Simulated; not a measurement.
# SiGe: a trial structure relaxed

Aim: relax a trial structure of SiGe and see where it ends.

Method: DFT PBE+D3(BJ), scalar-relativistic, plane waves, PAW.

## (1) The starting structure

The structure is trigonal, space group R-3m (No. 166). Conventional cell: a = 4.173 Å, b = 4.173 Å, c = 21.512 Å, α = 90.00°, β = 90.00°, γ = 120.00°. Around Si (site symmetry 3m) lie 3 Ge at 2.43 Å. Ge (site symmetry 3m) is surrounded by 3 Si at 2.43 Å.

As a file:

```
Si Ge
1.0
     2.08626    1.20450    7.17052
    -2.08626    1.20450    7.17052
     0.00000   -2.40900    7.17052
Si Ge
2 2
Direct
  0.42469 0.42469 0.42469
  0.57531 0.57531 0.57531
  0.74197 0.74197 0.74197
  0.25803 0.25803 0.25803
```

A structure generator made this guess: sheets of the AlSi type stacked in turn (R-3m, No. 166). Its size is a rough estimate.

## (2) Probe: one point on a coarse mesh

The input, input.yaml:

```yaml
crystal:
  lattice:
    - [2.08625501, 1.20449989, 7.17052387]
    - [-2.08625501, 1.20449989, 7.17052387]
    - [0.0, -2.40899978, 7.17052387]
  atoms:
    - { symbol: Si, position: [0.42469169, 0.42469169, 0.42469169] }
    - { symbol: Si, position: [0.57530831, 0.57530831, 0.57530831] }
    - { symbol: Ge, position: [0.74197497, 0.74197497, 0.74197497] }
    - { symbol: Ge, position: [0.25802503, 0.25802503, 0.25802503] }
basis:
  ecutwfc: 420
kpoints:
  mp_grid: { grid: [6, 6, 6] }
hamiltonian:
  xc: pbe
  dispersion: d3bj
scf:
  occupations: { method: gaussian, width: 0.1 }
  lower_state_search: "off"
output:
  forces: true
  stress: true
  eigenvalues: true
```

The run is started by

```sh
$ dft run input.yaml --threads 1 --pin off --max-ram 2560MiB --backend cpu --events-out ev --progress --plain --runs-dir out
```

Standard output, cut to the lines that bear on the results:

```text
Warning: RAYON_NUM_THREADS=1 ignored (pool sized by the plan → 1); use --threads N
[...]
Pseudopotentials: kind: paw
Pseudopotential: Si, paw, valence charge 4, recommended cutoff 420 eV (normal), Si.paw
Pseudopotential: Ge, paw, valence charge 14, recommended cutoff 420 eV (normal), Ge.paw
Functional definition: PBE
[...]
Crystal: 4 atoms, lattice volume = 108.113 Å³
Basis set: ecut = 420 eV, 2081 PW (Γ), FFT grids on a1−a3, a2−a3, a3, exchange–correlation on 60×60×108 points (8 copies of the dense FFT grid, shifted against one another)
Bands: 22, of which v1, the nominal top of the filled ones, is band 18 counted from 1 (17 counted from 0)
Symmetry: 12 space group operations
[...]
SCF converged after 6 iterations
Free energy (F): -9860.502190 eV
[...]
E sigma→0 (E₀):  -9860.494373 eV
Entropy (-TS):   -0.015633 eV (-3.908 meV/atom)
Fermi energy:    5.286723 eV
[...]
--- Forces (eV/Å), atoms counted from 1 ---
  atom   1  Si    -0.00000000     0.00000000     0.78098627
  atom   2  Si     0.00000000    -0.00000000    -0.78098627
  atom   3  Ge     0.00000000    -0.00000000    -0.63848565
  atom   4  Ge    -0.00000000     0.00000000     0.63848565
[...]
--- Stress (GPa, compression-positive) ---
       -6.560584       0.000000      -0.000000
        0.000000      -6.560584      -0.000000
       -0.000000      -0.000000      -6.783934
  P = ⅓ Tr σ = -6.6350 GPa (-66.350 kbar)
--- Band table (eV; the first three rows and the last of 32) ---
[... band rows left out ...]
[...]
```

Wall time 7.2 s (1 thread of Arm Neoverse N1, shared host); peak memory 0.37 GiB.

Read-out: pressure -6.6 GPa, largest force 0.78 eV/Å, gap on this mesh none (metal). A guess like this is first relaxed loosely on the coarse mesh.

## (3) A loose first relaxation

input.yaml: that of step 2 with these lines changed.

```diff
@@ -24 +24,6 @@
   eigenvalues: true
+relax:
+  adjacent_minimum: "off"
+  f_tol: 0.04
+  max_steps: 70
+  cell: { stress_tol: 0.4 }
```

The run is started by

```sh
$ dft run input.yaml --threads 1 --pin off --max-ram 2560MiB --backend cpu --events-out ev --progress --plain --runs-dir out
```

Standard output:

```text
Warning: RAYON_NUM_THREADS=1 ignored (pool sized by the plan → 1); use --threads N
basis.fft_grid_basis auto: the FFT boxes are laid along the combinations [[1, 0, -1], [0, 1, -1], [0, 0, 1]] of the cell's own vectors, 4.173, 4.173 and 7.564 Å long. The dense box has 30×30×54 points. Along the cell's own vectors, as sized, it would have 54×54×54, 3.24 times as many. Of the 12 symmetry operations that the crystal satisfies within crystal.symmetry.tolerance (time reversal apart; of a slab, those that keep its plane) the dense box along the cell's own vectors carries 12, and the one as laid loses 8 of those. basis.fft_grid_basis: typed keeps the cell's own vectors: state it where this run's energies or levels are differenced outside the engine with another run's, or held beside a run that keeps those vectors.
Engine: dft, aarch64-unknown-linux-gnu
[... 4 set-up lines as earlier in the session ...]
  parameter kappa = 0.804
  parameter beta = 0.06672455060314922
  exchange = pbe_x(kappa = kappa, mu = beta*pi^2/3)
  correlation = pbe_c(beta = beta)
Crystal: 4 atoms, lattice volume = 108.113 Å³
Basis set: ecut = 420 eV, 2081 PW (Γ), FFT grids on a1−a3, a2−a3, a3, exchange–correlation on 60×60×108 points (8 copies of the dense FFT grid, shifted against one another)
Bands: 22, of which v1, the nominal top of the filled ones, is band 18 counted from 1 (17 counted from 0)
[... 1 set-up line as earlier in the session ...]
Space group: R-3m (ITA 166), of the structure as read, at distance tolerance 4.8e-5 Å
k-points: 32 of 216
Non-local potential: Si, projectors of the file, l = 0: 2, l = 1: 2, l = 2: 2
Non-local potential: Ge, projectors of the file, l = 0: 2, l = 1: 2, l = 2: 3, l = 3: 1
PAW form: soft (Blöchl's): semilocal exchange-correlation on the pseudo side does not see the compensation charge
PAW one-centre angular grid: Si, 110 points (default); XC on 64 Gauss nodes
PAW one-centre angular grid: Ge, 590 points (default); XC on 64 Gauss nodes
Initial density: superposition of atomic densities (neutral atoms: chi_scale 0, normalization atom), corrected by the library's trained network
Initial wavefunctions: pseudopotential atomic-orbital guess
Functional: x = pbe(κ = 0.804, μ = 0.2195149727645171), c = pbe(β = 0.06672455060314922)
SCF iter   1: F=—  HF=-9860.503551 eV  |F-HF|=—  |Δ(HF+E_count)|=         —  Δρ=2.12e-3  dr2=7.04e-3  ethr=1.77e-3  ⟨swp⟩=5.5  Hψ=3280  notcnv=0
preconditioner: auto → LDOS  [metal: Δε(μ)=0.046 eV  Ē_g=6.852 eV  σ=0.100 eV  W_gap=0.25  n_scr=28 (ndim 8)  ℏωp=14.3 eV  f_vac=0.021  D(μ)=3.09/eV (n_scr^D=28)  β→1.0]
SCF iter   2: F=—  HF=-9860.502572 eV  |F-HF|=—  |Δ(HF+E_count)|=   9.80e-4  Δρ=9.97e-4  dr2=1.34e-3  ethr=1.96e-5  ⟨swp⟩=3.0  Hψ=1597  notcnv=0
SCF iter   3: F=—  HF=-9860.502184 eV  |F-HF|=—  |Δ(HF+E_count)|=   3.88e-4  Δρ=1.14e-4  dr2=1.54e-5  ethr=3.73e-6  ⟨swp⟩=3.0  Hψ=1306  notcnv=0
SCF iter   4: F=—  HF=-9860.502189 eV  |F-HF|=—  |Δ(HF+E_count)|=   5.00e-6  Δρ=5.76e-5  dr2=4.79e-6  ethr=4.28e-8  ⟨swp⟩=2.0  Hψ=1291  notcnv=0
SCF iter   5: F=—  HF=-9860.502190 eV  |F-HF|=—  |Δ(HF+E_count)|=   5.16e-7  Δρ=1.88e-5  dr2=9.05e-7  ethr=1.33e-8  ⟨swp⟩=2.0  Hψ=1289  notcnv=0
SCF iter   6: F=-9860.502190 eV  HF=-9860.502190 eV  |F-HF|=3.06e-9  |Δ(HF+E_count)|=   4.28e-8  Δρ=5.65e-6  dr2=8.85e-8  ethr=2.78e-10  ⟨swp⟩=3.2  Hψ=2955  notcnv=0
SCF 1 converged in 6 iterations: F = -9860.502190 eV  dr2 = 8.85e-8
relax step   1: F+E_penalty+E_count = -9860.50218972 eV  Δ(F+E_penalty+E_count) = +0.000e0 eV  max|allowed force component| = 7.810e-1 eV/Å  Δτ_max = 0.0000 Å  P = -6.635 GPa  Ω = 108.113 Å³  (6 SCF iters, dr2 threshold 1.00e-7 eV, accepted)
Crystal: 4 atoms, lattice volume = 97.681 Å³
Basis set: ecut = 420 eV, 1913 PW (Γ), FFT grids on a1−a3, a2−a3, a3, exchange–correlation on 60×60×108 points (8 copies of the dense FFT grid, shifted against one another)
Initial density: handed on by an earlier stage of this run
Initial wavefunctions: those handed on with the density
iter 1 solved again at ethr=9.88e-5 eV; its pass at ethr=3.10e-3 eV (dr2=3.56e-2 eV) is discarded
SCF iter   1: F=—  HF=-9861.173362 eV  |F-HF|=—  |Δ(HF+E_count)|=         —  Δρ=5.76e-3  dr2=3.59e-2  ethr=9.88e-5  ⟨swp⟩=1.1  Hψ=4152  notcnv=0
preconditioner: auto → Kerker (q_TF=auto, 2.310 Å⁻¹)  [metal: Δε(μ)=0.097 eV  Ē_g=7.242 eV  σ=0.100 eV  W_gap=0.50  n_scr=22 (ndim 8)  ℏωp=15.0 eV  f_vac=0.009  D(μ)=1.71/eV (n_scr^D=2)]
SCF iter   2: F=—  HF=-9861.169993 eV  |F-HF|=—  |Δ(HF+E_count)|=   3.37e-3  Δρ=3.45e-3  dr2=1.43e-2  ethr=9.88e-5  ⟨swp⟩=1.1  Hψ=706  notcnv=0
preconditioner: auto → Resta (q_TF=auto, 2.310 Å⁻¹)  ε∞=5.3  [insulator: Δε(μ)=0.097 eV  Ē_g=7.240 eV  σ=0.100 eV  W_gap=0.51  n_scr=22 (ndim 8)  ℏωp=15.0 eV  f_vac=0.009  D(μ)=1.66/eV (n_scr^D=2)  ε∞_Penn≈5.3]
SCF iter   3: F=—  HF=-9861.168677 eV  |F-HF|=—  |Δ(HF+E_count)|=   1.32e-3  Δρ=5.13e-4  dr2=4.18e-4  ethr=3.98e-5  ⟨swp⟩=2.0  Hψ=846  notcnv=0
SCF iter   4: F=—  HF=-9861.169003 eV  |F-HF|=—  |Δ(HF+E_count)|=   3.25e-4  Δρ=2.35e-4  dr2=6.89e-5  ethr=1.16e-6  ⟨swp⟩=2.0  Hψ=1281  notcnv=0
SCF iter   5: F=—  HF=-9861.169038 eV  |F-HF|=—  |Δ(HF+E_count)|=   3.55e-5  Δρ=9.53e-5  dr2=1.26e-5  ethr=1.92e-7  ⟨swp⟩=2.0  Hψ=1285  notcnv=0
SCF iter   6: F=—  HF=-9861.169057 eV  |F-HF|=—  |Δ(HF+E_count)|=   1.90e-5  Δρ=2.51e-5  dr2=1.02e-6  ethr=3.51e-8  ⟨swp⟩=2.0  Hψ=1286  notcnv=0
SCF iter   7: F=-9861.169060 eV  HF=-9861.169060 eV  |F-HF|=1.67e-7  |Δ(HF+E_count)|=   2.69e-6  Δρ=6.86e-6  dr2=8.87e-8  ethr=1.11e-9  ⟨swp⟩=6.5  Hψ=3039  notcnv=0
WARN: dispersion: an atom stands within reach of a switch of its C6 between two reference coordination numbers of its element: through that C6 alone, e_disp changes by 0.025 eV or more while the distances to its neighbours run over a stretch of 0.05 Å that contains this geometry (sites counted from 0 in the run's list of atoms or, in a supercell that it derives, in that cell's: here a list of 4) — site 0 (Si): coordination number 3.383 (about 3.24 to 3.53 with every neighbour 0.05 Å farther or nearer), switch near 3.404 between the references 2.941 (weight 0.54) and 3.868 (weight 0.46), e_disp changing by some 0.03 eV; site 1 (Si): coordination number 3.383 (about 3.24 to 3.53 with every neighbour 0.05 Å farther or nearer), switch near 3.404 between the references 2.941 (weight 0.54) and 3.868 (weight 0.46), e_disp changing by some 0.03 eV; some 0.06 eV in sum. This is how the published method behaves, and the energy and the forces stay consistent. Where you compare this geometry's total energy with another's, compare their components.e_disp too, and, where the geometries are yours to choose, keep both on one side of the switch, which a site's coordination number tells: a relaxation that ends in reach of it can search the other side under relax.adjacent_minimum: search, except where no move that the cell, the constraints and the symmetry allow carries the atom there
SCF 2 converged in 7 iterations: F = -9861.169060 eV  dr2 = 8.87e-8
relax step   2: F+E_penalty+E_count = -9861.16905998 eV  Δ(F+E_penalty+E_count) = -6.669e-1 eV  max|allowed force component| = 6.012e-1 eV/Å  Δτ_max = 0.1242 Å  P = -3.234 GPa  Ω = 97.681 Å³  energy of the carried Pulay correction = +1.232e-3 eV  (7 SCF iters, dr2 threshold 4.00e-7 eV, accepted)
Crystal: 4 atoms, lattice volume = 89.765 Å³
Basis set: ecut = 420 eV, 1761 PW (Γ), FFT grids on a1−a3, a2−a3, a3, exchange–correlation on 60×60×108 points (8 copies of the dense FFT grid, shifted against one another)
iter 1 solved again at ethr=8.71e-5 eV; its pass at ethr=3.10e-3 eV (dr2=3.14e-2 eV) is discarded
SCF iter   1: F=—  HF=-9861.509122 eV  |F-HF|=—  |Δ(HF+E_count)|=         —  Δρ=7.42e-3  dr2=3.17e-2  ethr=8.71e-5  ⟨swp⟩=1.2  Hψ=4109  notcnv=0
preconditioner: auto → Kerker (q_TF=auto, 2.343 Å⁻¹)  [metal: Δε(μ)=0.039 eV  Ē_g=7.516 eV  σ=0.100 eV  W_gap=0.21  n_scr=22 (ndim 8)  ℏωp=15.7 eV  f_vac=0.002  D(μ)=1.75/eV (n_scr^D=8)]
SCF iter   2: F=—  HF=-9861.505597 eV  |F-HF|=—  |Δ(HF+E_count)|=   3.53e-3  Δρ=4.19e-3  dr2=1.17e-2  ethr=8.71e-5  ⟨swp⟩=1.0  Hψ=704  notcnv=0
SCF iter   3: F=—  HF=-9861.504747 eV  |F-HF|=—  |Δ(HF+E_count)|=   8.51e-4  Δρ=6.23e-4  dr2=5.96e-4  ethr=3.26e-5  ⟨swp⟩=2.0  Hψ=824  notcnv=0
SCF iter   4: F=—  HF=-9861.505077 eV  |F-HF|=—  |Δ(HF+E_count)|=   3.30e-4  Δρ=1.87e-4  dr2=5.41e-5  ethr=1.66e-6  ⟨swp⟩=2.0  Hψ=962  notcnv=0
SCF iter   5: F=—  HF=-9861.505137 eV  |F-HF|=—  |Δ(HF+E_count)|=   6.07e-5  Δρ=7.58e-5  dr2=4.53e-6  ethr=1.50e-7  ⟨swp⟩=2.0  Hψ=1286  notcnv=0
SCF iter   6: F=—  HF=-9861.505137 eV  |F-HF|=—  |Δ(HF+E_count)|=   5.83e-7  Δρ=3.00e-5  dr2=1.07e-6  ethr=1.26e-8  ⟨swp⟩=2.0  Hψ=1284  notcnv=0
SCF iter   7: F=-9861.505138 eV  HF=-9861.505138 eV  |F-HF|=1.67e-7  |Δ(HF+E_count)|=   1.35e-6  Δρ=1.05e-5  dr2=1.89e-7  ethr=1.11e-9  ⟨swp⟩=6.0  Hψ=3406  notcnv=0
SCF 3 converged in 7 iterations: F = -9861.505138 eV  dr2 = 1.89e-7
relax step   3: F+E_penalty+E_count = -9861.50513837 eV  Δ(F+E_penalty+E_count) = -3.361e-1 eV  max|allowed force component| = 6.937e-1 eV/Å  Δτ_max = 0.1527 Å  P = -1.548 GPa  Ω = 89.765 Å³  energy of the carried Pulay correction = +2.253e-3 eV  (7 SCF iters, dr2 threshold 4.00e-7 eV, accepted)
[... 13 lines left out ...]
relax step   4: F+E_penalty+E_count = -9861.25503594 eV  Δ(F+E_penalty+E_count) = +2.501e-1 eV  max|allowed force component| = 2.872e0 eV/Å  Δτ_max = 0.1951 Å  P = +4.654 GPa  Ω = 82.981 Å³  energy of the carried Pulay correction = +3.197e-3 eV  (7 SCF iters, dr2 threshold 4.00e-7 eV, rejected (line search))
[... 16 lines left out ...]
relax step   5: F+E_penalty+E_count = -9861.57237868 eV  Δ(F+E_penalty+E_count) = -6.724e-2 eV  max|allowed force component| = 4.741e-1 eV/Å  Δτ_max = 0.0513 Å  P = -1.050 GPa  Ω = 88.509 Å³  energy of the carried Pulay correction = +2.423e-3 eV  (10 SCF iters, accepted)
[... 12 lines left out ...]
relax step   6: F+E_penalty+E_count = -9861.58777475 eV  Δ(F+E_penalty+E_count) = -1.540e-2 eV  max|allowed force component| = 5.793e-1 eV/Å  Δτ_max = 0.0980 Å  P = +0.425 GPa  Ω = 87.012 Å³  energy of the carried Pulay correction = +2.628e-3 eV  (7 SCF iters, dr2 threshold 4.00e-7 eV, accepted)
[... 11 lines left out ...]
relax step   7: F+E_penalty+E_count = -9861.58717415 eV  Δ(F+E_penalty+E_count) = +6.006e-4 eV  max|allowed force component| = 1.181e-1 eV/Å  Δτ_max = 0.0559 Å  P = +0.422 GPa  Ω = 86.715 Å³  energy of the carried Pulay correction = +2.669e-3 eV  (6 SCF iters, dr2 threshold 4.00e-7 eV, rejected (line search))
[... 12 lines left out ...]
relax step   8: F+E_penalty+E_count = -9861.60744928 eV  Δ(F+E_penalty+E_count) = -1.967e-2 eV  max|allowed force component| = 3.406e-2 eV/Å  Δτ_max = 0.0337 Å  P = +0.183 GPa  Ω = 87.124 Å³  energy of the carried Pulay correction = +2.613e-3 eV  (8 SCF iters, accepted)
Basis set: ecut = 420 eV, 1731 PW (Γ), FFT grids on a1−a3, a2−a3, a3, exchange–correlation on 54×54×96 points (8 copies of the dense FFT grid, shifted against one another)
Initial wavefunctions: pseudopotential atomic-orbital guess (no wavefunctions were taken with the density)
iter 1 solved again at ethr=1.70e-7 eV; its pass at ethr=3.10e-3 eV (dr2=6.13e-5 eV) is discarded
SCF iter   1: F=—  HF=-9861.605487 eV  |F-HF|=—  |Δ(HF+E_count)|=         —  Δρ=8.91e-5  dr2=1.44e-6  ethr=1.70e-7  ⟨swp⟩=3.0  Hψ=4977  notcnv=0
preconditioner: auto → Kerker (q_TF=auto, 2.355 Å⁻¹)  [metal: Δε(μ)=0.056 eV  Ē_g=7.634 eV  σ=0.100 eV  W_gap=0.30  n_scr=22 (ndim 8)  ℏωp=15.9 eV  f_vac=0.008  D(μ)=1.13/eV (n_scr^D=2)]
SCF iter   2: F=—  HF=-9861.605505 eV  |F-HF|=—  |Δ(HF+E_count)|=   1.85e-5  Δρ=8.31e-5  dr2=2.73e-6  ethr=3.99e-9  ⟨swp⟩=2.0  Hψ=1281  notcnv=0
SCF iter   3: F=—  HF=-9861.605507 eV  |F-HF|=—  |Δ(HF+E_count)|=   1.58e-6  Δρ=3.11e-5  dr2=3.96e-7  ethr=3.99e-9  ⟨swp⟩=3.0  Hψ=1289  notcnv=0
SCF iter   4: F=—  HF=-9861.605507 eV  |F-HF|=—  |Δ(HF+E_count)|=   5.96e-8  Δρ=3.93e-6  dr2=9.77e-9  ethr=1.10e-9  ⟨swp⟩=2.1  Hψ=1276  notcnv=0
SCF iter   5: F=-9861.605507 eV  HF=-9861.605507 eV  |F-HF|=4.55e-11  |Δ(HF+E_count)|=   1.14e-8  Δρ=5.65e-7  dr2=2.98e-10  ethr=7.11e-12  ⟨swp⟩=4.4  Hψ=2777  notcnv=0
SCF 9 converged in 5 iterations: F = -9861.605507 eV  dr2 = 2.98e-10
relax step   9: F+E_penalty+E_count = -9861.60550695 eV  Δ(F+E_penalty+E_count) = +1.942e-3 eV  max|allowed force component| = 3.411e-2 eV/Å  Δτ_max = 0.0000 Å  P = +0.173 GPa  Ω = 87.124 Å³  stress off target by 2.12e-1 GPa  SCF on the basis re-selected at this cell (its energy is not comparable with the rows above)  (5 SCF iters)
basis re-selected at this cell: Δ(F+E_penalty+E_count) = +1.942e-3 eV, ΔP = -0.010 GPa vs the last step (what re-selecting the basis moved, of the pressure what is left beyond the Pulay correction that the steps carried, after the strain that the cell walked since its last selection, with what the two solves' SCF thresholds leave and, on support functions, any second-order correction that the steps lacked; it is no measure of the basis error at this ecutwfc). The dense FFT grid was sized anew with the basis: this SCF ran on 27×27×48 points, the steps before it on 30×30×54, so part of this shift can come from that change (see relax.cell in the input reference). This SCF's stress stands 2.12e-1 GPa from its target on what of the cell is left free (relax.cell.stress_tol is 4.00e-1 GPa) and its largest allowed force component is 3.41e-2 eV/Å (relax.f_tol is 4.00e-2 eV/Å): within both
SCF converged after 5 iterations
Free energy (F): -9861.605507 eV
Harris-Foulkes:  -9861.605507 eV  (|F-HF|=4.55e-11)
Internal energy: -9861.599851 eV  (E = F + TS)
E sigma→0 (E₀):  -9861.602679 eV
Entropy (-TS):   -0.005656 eV (-1.414 meV/atom)
Fermi energy:    7.136264 eV
--- Per-component energies (eV) ---
  E_band       = -312.473841
  E_kinetic    = 301.015797
  E_local      = -5347.990189  (includes V_loc(G=0)·N_el)
  E_nonlocal   = 886.817464
  E_hartree    = 2347.780408
  E_xc         = -260.536061
  E_vxc        = -221.272604  (∫ρ·V_xc dr)
  E_paw        = -5062.760746  (= ΣΔE_a)
  E_vpaw       = -626.606143  (= ΣTr[D̂ρ^β])
  E_aug_tail   = 0.000668  (compensation charges beyond the density's cutoff)
  E_ewald      = -2724.649505
  E_disp       = -1.277686  (pairwise vdW)
  E_smearing   = -0.005656  (= −TS)
  E_closure    = 0.000000  (closes the sum)
  Σ components = -9861.605507   (vs F -9861.605507, Δ=0.00e0)
--- Forces (eV/Å), atoms counted from 1 ---
  atom   1  Si    -0.00000000    -0.00000000    -0.00872102
  atom   2  Si    -0.00000000     0.00000000     0.00872102
  atom   3  Ge     0.00000000     0.00000000     0.03410969
  atom   4  Ge     0.00000000    -0.00000000    -0.03410969
  max |Σ_I F_I| component: 4.63e-17 eV/Å
--- Stress (GPa, compression-positive) ---
        0.212401       0.000000       0.000000
        0.000000       0.212401      -0.000000
        0.000000      -0.000000       0.092937
  P = ⅓ Tr σ = 0.1726 GPa (1.726 kbar)
--- Band table (eV; the first three rows and the last of 32) ---
  k-point 0: bands = ["-17.2750", "-17.2681", "-17.2509", "-17.2509", "-17.2438", "-17.2438", "-17.1935", "-17.1935", "-17.1895", "-17.1895", "-4.9799", "-3.0588", "0.5473", "6.3436", "6.3436", "6.4110", "6.4110", "6.9727", "7.2469", "9.6520", "9.7530", "10.1114"]
  k-point 1: bands = ["-17.2734", "-17.2674", "-17.2517", "-17.2517", "-17.2446", "-17.2430", "-17.1936", "-17.1916", "-17.1900", "-17.1874", "-4.6587", "-2.7859", "0.7379", "3.7393", "4.4926", "5.7147", "6.0273", "7.9088", "8.0774", "9.7661", "10.0628", "10.9423"]
  k-point 2: bands = ["-17.2703", "-17.2661", "-17.2533", "-17.2530", "-17.2460", "-17.2418", "-17.1936", "-17.1912", "-17.1879", "-17.1832", "-3.7404", "-2.0240", "0.4057", "1.4383", "3.1449", "5.0366", "5.2879", "6.7261", "7.8503", "8.9846", "9.2927", "11.3776"]
  k-point 31: bands = ["-17.2753", "-17.2678", "-17.2507", "-17.2507", "-17.2439", "-17.2439", "-17.1936", "-17.1936", "-17.1896", "-17.1896", "-4.3254", "-4.2027", "2.4980", "4.1488", "5.8737", "5.8737", "7.0874", "7.0874", "7.7410", "9.0046", "10.2637", "10.2637"]
--- Relaxed structure (8 steps of the walk, 6 accepted, 1 SCFs on fresh bases) ---
  F+E_penalty+E_count = -9861.60550695 eV   max|allowed force component| = 3.411e-2 eV/Å   (the final SCF, on the basis selected at the relaxed cell)
  cell:  # Å, volume = 87.1238 Å³
    - [1.9725276598495856, 1.1388393753981414, 6.463979017342356]
    - [-1.9725276598495856, 1.1388393753981414, 6.463979017342356]
    - [9.089466350091057e-33, -2.277678750796282, 6.463979017342356]
  atoms:
    - { symbol: Si, position: [0.4386671164168735, 0.4386671164168735, 0.4386671164168736] }
    - { symbol: Si, position: [0.5613328835831266, 0.5613328835831266, 0.5613328835831266] }
    - { symbol: Ge, position: [0.731995670193379, 0.731995670193379, 0.731995670193379] }
    - { symbol: Ge, position: [0.2680043298066212, 0.2680043298066212, 0.2680043298066212] }
```

It took 77 s on 1 thread of Arm Neoverse N1, shared host; peak memory 0.39 GiB.

The steps of the relaxation:

| step | E - E(step 1) (eV/cell) | largest force component (eV/Å) | pressure (GPa) | volume (Å³) |
| --- | --- | --- | --- | --- |
| 1 | 0.0000 | 0.7810 | -6.64 | 108.11 |
| 2 | -0.6669 | 0.6012 | -3.23 | 97.68 |
| 3 | -1.0029 | 0.6937 | -1.55 | 89.77 |
| 4 | -0.7528 | 2.8721 | 4.65 | 82.98 |
| 5 | -1.0702 | 0.4741 | -1.05 | 88.51 |
| 6 | -1.0856 | 0.5793 | 0.42 | 87.01 |
| 7 | -1.0850 | 0.1181 | 0.42 | 86.71 |
| 8 | -1.1053 | 0.0341 | 0.18 | 87.12 |
| 9 | -1.1033 | 0.0341 | 0.17 | 87.12 |

Step 1 is the start. Step 9 repeats the geometry before it on a plane-wave basis chosen anew for that cell, so its energy need not be comparable with the rows above. Steps 4, 7 were tried and not accepted.

Lengths and angles in the start's conventional setting:

|  | before | after | change |
| --- | --- | --- | --- |
| a (Å) | 4.173 | 3.945 | -5.5 % |
| b (Å) | 4.173 | 3.945 | -5.5 % |
| c (Å) | 21.512 | 19.392 | -9.9 % |
| volume (Å³/atom) | 27.03 | 21.78 | -19.4 % |
| shortest distance (Å) | 2.434 | 2.379 | -2.3 % |
| space group (0.01 Å) | R-3m | R-3m | same |

Forces and stress were held to the start's 12 operations: a distortion of lower symmetry was not tested.

(Part 1 of 2 ends here.)
